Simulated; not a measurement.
# CH₄BFOSi: single points with varied inputs, part 2 of 2

Gaussian basis; the settings change from run to run. The steps go on from the part before.

### 7 r2SCAN0/def2-mTZVP

The input, in.yaml:

```yaml
crystal:
  periodic: [false, false, false]
  atoms:
    - {symbol: F, position_ang: [-1.061042, 2.261272, 0.027923]}
    - {symbol: Si, position_ang: [-0.041852, 1.155991, -0.513759]}
    - {symbol: B, position_ang: [0.759052, -0.111714, 0.830581]}
    - {symbol: C, position_ang: [-0.215099, -1.106171, 0.101525]}
    - {symbol: O, position_ang: [-0.808404, -0.259725, -0.927432]}
    - {symbol: H, position_ang: [0.649728, 1.796688, -1.659893]}
    - {symbol: H, position_ang: [1.515833, -0.299030, 1.727960]}
    - {symbol: H, position_ang: [0.289100, -1.967076, -0.358547]}
    - {symbol: H, position_ang: [-0.998715, -1.516634, 0.754542]}
basis:
  gaussian: {orbitals: def2-mTZVP}
hamiltonian: {xc: {name: r2SCAN0}}
output: {forces: true}
```

Started as:

```
dft run in.yaml --threads 2 --pin off --events-out ev --progress --plain --max-ram 4352MiB
```

Standard output:

```text
Functional definition: r2SCAN0
  name "r2SCAN0"
  cite "Bursch, Neugebauer, Ehlert & Grimme, J. Chem. Phys. 156, 134105 (2022) doi:10.1063/5.0086040"
  cite "Furness, Kaplan, Ning, Perdew & Sun, J. Phys. Chem. Lett. 11, 8208 (2020) doi:10.1021/acs.jpclett.0c02405"
  cite "Furness, Kaplan, Ning, Perdew & Sun, J. Phys. Chem. Lett. 11, 9248 (2020) doi:10.1021/acs.jpclett.0c03077"
  parent r2scan
  parameter a = 0.25
  parameter k0 = 0.174
  parameter k1 = 0.065
  parameter a1 = 4.9479
  exchange = (1 - a)*r2scan_x(k0 = k0, k1 = k1, a1 = a1) + a*exact_x
  correlation = r2scan_c
1035 factors; integrals over basis functions are off by at most 9.3e-4 eV
mean field evaluation 1: about -14412.7406 eV, gradient 5.6e1 eV
mean field evaluation 2: about -14407.0535 eV, gradient 7.9e1 eV
mean field evaluation 4: about -14418.2616 eV, gradient 3.8e0 eV
mean field evaluation 8: about -14418.4101 eV, gradient 2.5e-1 eV
mean field evaluation 16: about -14418.4102 eV, gradient 4.2e-5 eV
mean field -14418.41018092 eV, -529.8668009993 hartree, gradient 4.2e-5 eV, S^2 0.000000; 0 other end points of the search recorded, 0 dependent functions left out
the calculation of the forces begins
reference -14418.41019096 eV, -529.8668013683 hartree; 23, 23 occupied and 92, 92 virtual orbitals, 1035 factors
Total energy: -14418.41019096 eV, -529.8668013683 hartree
Atom 0 at    -1.061042     2.261272     0.027923 Å, force     0.013514    -0.026307    -0.005974 eV/Å
Atom 1 at    -0.041852     1.155991    -0.513759 Å, force     0.008160     0.006262    -0.128381 eV/Å
Atom 2 at     0.759052    -0.111714     0.830581 Å, force     0.066192    -0.019424     0.087172 eV/Å
Atom 3 at    -0.215099    -1.106171     0.101525 Å, force     0.030508    -0.186581     0.110465 eV/Å
Atom 4 at    -0.808404    -0.259725    -0.927432 Å, force     0.021644     0.082056     0.018735 eV/Å
Atom 5 at     0.649728     1.796688    -1.659893 Å, force    -0.047509    -0.043839     0.100065 eV/Å
Atom 6 at     1.515833    -0.299030     1.727960 Å, force    -0.094865     0.022212    -0.116902 eV/Å
Atom 7 at     0.289100    -1.967076    -0.358547 Å, force    -0.085043     0.112195     0.041684 eV/Å
Atom 8 at    -0.998715    -1.516634     0.754542 Å, force     0.087399     0.053424    -0.106864 eV/Å
Dipole moment:     0.388322    -0.307820     0.201588 e Å
```

Wall time 2.2 s (2 threads of Intel Xeon 6975P-C, shared host); peak memory 0.44 GiB.

Largest force 0.219 eV/Å, dipole 2.57 D.

### 8 PBEsol/def2-mTZVP

Options: atoms shaken by 0.15 Å, the search for lower states set to full.

The input, in.yaml:

```yaml
crystal:
  periodic: [false, false, false]
  atoms:
    - {symbol: F, position_ang: [-1.213022, 2.358606, 0.083688]}
    - {symbol: Si, position_ang: [0.221491, 1.111297, -0.483001]}
    - {symbol: B, position_ang: [0.693330, 0.045626, 1.012311]}
    - {symbol: C, position_ang: [-0.541908, -1.044138, 0.061576]}
    - {symbol: O, position_ang: [-1.000400, -0.309964, -0.953047]}
    - {symbol: H, position_ang: [0.607234, 2.112763, -1.801604]}
    - {symbol: H, position_ang: [1.450827, -0.243146, 1.923098]}
    - {symbol: H, position_ang: [0.339747, -1.909285, -0.433903]}
    - {symbol: H, position_ang: [-1.296092, -1.396076, 0.682154]}
basis:
  gaussian: {orbitals: def2-mTZVP}
hamiltonian: {xc: {name: PBEsol}}
scf: {lower_state_search: full}
output: {forces: true}
```

Launched as before.

Standard output:

```text
Functional definition: PBEsol
  name "PBEsol"
  cite "Perdew et al., Phys. Rev. Lett. 100, 136406 (2008) doi:10.1103/PhysRevLett.100.136406"
  cite "Perdew, Burke & Ernzerhof, Phys. Rev. Lett. 77, 3865 (1996) doi:10.1103/PhysRevLett.77.3865"
  parent pbesol
  exchange = pbesol_x
  correlation = pbesol_c
1043 factors; their error is unknown
mean field evaluation 1: about -14359.9320 eV, gradient 7.2e1 eV
mean field evaluation 2: about -14182.7017 eV, gradient 2.5e2 eV
mean field evaluation 4: about -14338.1760 eV, gradient 1.0e2 eV
mean field evaluation 8: about -14370.6493 eV, gradient 1.7e0 eV
mean field evaluation 16: about -14370.6276 eV, gradient 2.4e-3 eV
mean field evaluation 32: about -14350.9177 eV, gradient 6.4e1 eV
mean field evaluation 64: about -14332.1281 eV, gradient 7.0e1 eV
mean field -14370.62756661 eV, -528.1108223116 hartree, gradient 3.8e-5 eV, S^2 0.000000; 2 other end points of the search recorded, 0 dependent functions left out
the calculation of the forces begins
reference -14370.62761019 eV, -528.1108239133 hartree; 23, 23 occupied and 92, 92 virtual orbitals, 1043 factors
Total energy: -14370.62761019 eV, -528.1108239133 hartree
Atom 0 at    -1.213022     2.358606     0.083688 Å, force     3.010752    -2.423141    -0.598142 eV/Å
Atom 1 at     0.221491     1.111297    -0.483001 Å, force    -5.869709     3.144860    -3.090695 eV/Å
Atom 2 at     0.693330     0.045626     1.012311 Å, force    -0.788844    -3.204514     0.038243 eV/Å
Atom 3 at    -0.541908    -1.044138     0.061576 Å, force     5.810561    -0.101642     0.595902 eV/Å
Atom 4 at    -1.000400    -0.309964    -0.953047 Å, force     1.600634     3.881858    -1.372027 eV/Å
Atom 5 at     0.607234     2.112763    -1.801604 Å, force    -0.006201    -1.443179     1.555561 eV/Å
Atom 6 at     1.450827    -0.243146     1.923098 Å, force    -0.338550     0.354183    -0.365281 eV/Å
Atom 7 at     0.339747    -1.909285    -0.433903 Å, force    -1.928756     1.416627     1.812153 eV/Å
Atom 8 at    -1.296092    -1.396076     0.682154 Å, force    -1.489888    -1.625053     1.424287 eV/Å
Dipole moment:     0.764373    -0.401629     0.218568 e Å
```

It took 2.1 s on 2 threads of Intel Xeon 6975P-C, shared host; peak memory 0.44 GiB.

Largest force 7.341 eV/Å, dipole 4.28 D.

### 9 PBEsol/6-31G

The input, in.yaml:

```yaml
crystal:
  periodic: [false, false, false]
  atoms:
    - {symbol: F, position_ang: [-1.061042, 2.261272, 0.027923]}
    - {symbol: Si, position_ang: [-0.041852, 1.155991, -0.513759]}
    - {symbol: B, position_ang: [0.759052, -0.111714, 0.830581]}
    - {symbol: C, position_ang: [-0.215099, -1.106171, 0.101525]}
    - {symbol: O, position_ang: [-0.808404, -0.259725, -0.927432]}
    - {symbol: H, position_ang: [0.649728, 1.796688, -1.659893]}
    - {symbol: H, position_ang: [1.515833, -0.299030, 1.727960]}
    - {symbol: H, position_ang: [0.289100, -1.967076, -0.358547]}
    - {symbol: H, position_ang: [-0.998715, -1.516634, 0.754542]}
basis:
  gaussian: {orbitals: 6-31G}
hamiltonian: {xc: {name: PBEsol}}
output: {forces: true}
```

The command is unchanged.

Standard output:

```text
Functional definition: PBEsol
  name "PBEsol"
  cite "Perdew et al., Phys. Rev. Lett. 100, 136406 (2008) doi:10.1103/PhysRevLett.100.136406"
  cite "Perdew, Burke & Ernzerhof, Phys. Rev. Lett. 77, 3865 (1996) doi:10.1103/PhysRevLett.77.3865"
  parent pbesol
  exchange = pbesol_x
  correlation = pbesol_c
671 factors; integrals over basis functions are off by at most 2.1e-4 eV
mean field evaluation 1: about -14361.3137 eV, gradient 5.7e1 eV
mean field evaluation 2: about -14303.0631 eV, gradient 1.5e2 eV
mean field evaluation 4: about -14367.5712 eV, gradient 9.5e0 eV
mean field evaluation 8: about -14367.7812 eV, gradient 5.8e-1 eV
mean field evaluation 16: about -14367.7657 eV, gradient 3.7e-5 eV
mean field -14367.76572719 eV, -528.0056516529 hartree, gradient 3.9e-5 eV, S^2 0.000000; 0 other end points of the search recorded, 0 dependent functions left out
the calculation of the forces begins
reference -14367.76576100 eV, -528.0056528954 hartree; 23, 23 occupied and 34, 34 virtual orbitals, 671 factors
Total energy: -14367.76576100 eV, -528.0056528954 hartree
Atom 0 at    -1.061042     2.261272     0.027923 Å, force    -2.469401     2.753892     1.295792 eV/Å
Atom 1 at    -0.041852     1.155991    -0.513759 Å, force     3.466785     0.552984    -0.421494 eV/Å
Atom 2 at     0.759052    -0.111714     0.830581 Å, force     0.031153    -0.291931     0.105402 eV/Å
Atom 3 at    -0.215099    -1.106171     0.101525 Å, force     0.434662    -0.759468     0.787518 eV/Å
Atom 4 at    -0.808404    -0.259725    -0.927432 Å, force    -1.844626    -1.923909    -1.650660 eV/Å
Atom 5 at     0.649728     1.796688    -1.659893 Å, force     0.272253     0.282177    -0.501696 eV/Å
Atom 6 at     1.515833    -0.299030     1.727960 Å, force     0.202675     0.033710     0.211211 eV/Å
Atom 7 at     0.289100    -1.967076    -0.358547 Å, force     0.171906    -0.405082    -0.109586 eV/Å
Atom 8 at    -0.998715    -1.516634     0.754542 Å, force    -0.265408    -0.242372     0.283512 eV/Å
Dipole moment:     0.492254    -0.336138     0.232242 e Å
```

Wall time 0.65 s (2 threads of Intel Xeon 6975P-C, shared host); peak memory 0.44 GiB.

Largest force 3.919 eV/Å, dipole 3.07 D.

### 10 rPW86-PBE/cc-pVTZ

This run has atoms shaken by 0.03 Å, D3(BJ) with three-body dispersion.

The input, in.yaml:

```yaml
crystal:
  periodic: [false, false, false]
  atoms:
    - {symbol: F, position_ang: [-1.045477, 2.238755, 0.053689]}
    - {symbol: Si, position_ang: [-0.002578, 1.173121, -0.505698]}
    - {symbol: B, position_ang: [0.724887, -0.094669, 0.845392]}
    - {symbol: C, position_ang: [-0.261999, -1.088041, 0.178961]}
    - {symbol: O, position_ang: [-0.855245, -0.236074, -0.886601]}
    - {symbol: H, position_ang: [0.640567, 1.789175, -1.635600]}
    - {symbol: H, position_ang: [1.482322, -0.265582, 1.757643]}
    - {symbol: H, position_ang: [0.295668, -1.958466, -0.413747]}
    - {symbol: H, position_ang: [-0.965288, -1.441969, 0.748634]}
basis:
  gaussian: {orbitals: cc-pVTZ}
hamiltonian: {xc: {name: rPW86-PBE}, dispersion: d3bjatm}
```

Launched as before.

Standard output:

```text
Functional definition: rPW86-PBE
  name "rPW86-PBE"
  cite "Murray, Lee & Langreth, J. Chem. Theory Comput. 5, 2754 (2009) doi:10.1021/ct900365q"
  cite "Perdew, Burke & Ernzerhof, Phys. Rev. Lett. 77, 3865 (1996) doi:10.1103/PhysRevLett.77.3865"
  parent pbe
  exchange = rpw86_x
  correlation = pbe_c
1204 factors; their error is unknown
mean field evaluation 1: about -14433.3335 eV, gradient 7.3e1 eV
mean field evaluation 2: about -14361.8386 eV, gradient 1.8e2 eV
mean field evaluation 4: about -14443.1838 eV, gradient 1.1e1 eV
mean field evaluation 8: about -14443.4557 eV, gradient 1.9e-1 eV
mean field evaluation 16: about -14443.4029 eV, gradient 7.2e-4 eV
mean field -14443.40292078 eV, -530.7852672484 hartree, gradient 3.5e-5 eV, S^2 0.000000; 0 other end points of the search recorded, 0 dependent functions left out
reference -14443.40302848 eV, -530.7852712063 hartree; 23, 23 occupied and 187, 187 virtual orbitals, 1204 factors
Total energy: -14443.57654064 eV, -530.7916476606 hartree
```

It took 3 s on 2 threads of Intel Xeon 6975P-C, shared host; peak memory 0.44 GiB.

### 11 The runs in one table

| level | charge | multiplicity | geometry | functions | energy (eV) | time |
| --- | --- | --- | --- | --- | --- | --- |
| BHLYP/aug-cc-pVTZ | 0 | 1 | relaxed | 326 | -14420.889 | 3.7 s |
| PBE/x2c-TZVPPall | 1 | 2 | relaxed | 222 | -14423.960 | 5.5 s |
| PBE0-DH/cc-pVTZ | 0 | 1 | relaxed | 210 | -14412.724 | 3.4 s |
| HSE06/cc-pVTZ-DK | 0 | 1 | relaxed | 210 | -14433.748 | 2 s |
| LC-wPBE/6-31++G** | -1 | 2 | shaken | 123 | -14408.494 | 6 s |
| r2SCAN0/def2-mTZVP | 0 | 1 | relaxed | 115 | -14418.410 | 2.2 s |
| PBEsol/def2-mTZVP | 0 | 1 | shaken | 115 | -14370.628 | 2.1 s |
| PBEsol/6-31G | 0 | 1 | relaxed | 57 | -14367.766 | 0.65 s |
| rPW86-PBE/cc-pVTZ | 0 | 1 | shaken | 210 | -14443.577 | 3 s |

### 12 Summary of results

This closing draws on all 2 parts.

| quantity | value |
| --- | --- |
| runs | 9 |
| quickest | PBEsol/6-31G, 0.65 s |
| slowest | LC-wPBE/6-31++G**, 6 s |
| spread of total energies, same state and geometry | 66.0 eV |
| dipole, same state and geometry | 2.57 to 3.07 D |

**Reading.** Run time spans a factor of 9, from PBEsol/6-31G to LC-wPBE/6-31++G**. The jobs differ in tasks and options as well as level. The totals spread over 66 eV; they can't be compared across methods or bases. Some of these runs are scalar-relativistic and others not, which shifts the totals of all-electron atoms past neon by eV; core potentials, where a basis has them, take the core out of the total altogether. At the PBE0-D4/def2-TZVP geometry and in the same state, runs without warnings or point charges leave forces up to 3.92 eV/Å (PBEsol/6-31G), against 7.3 eV/Å where the atoms were moved.
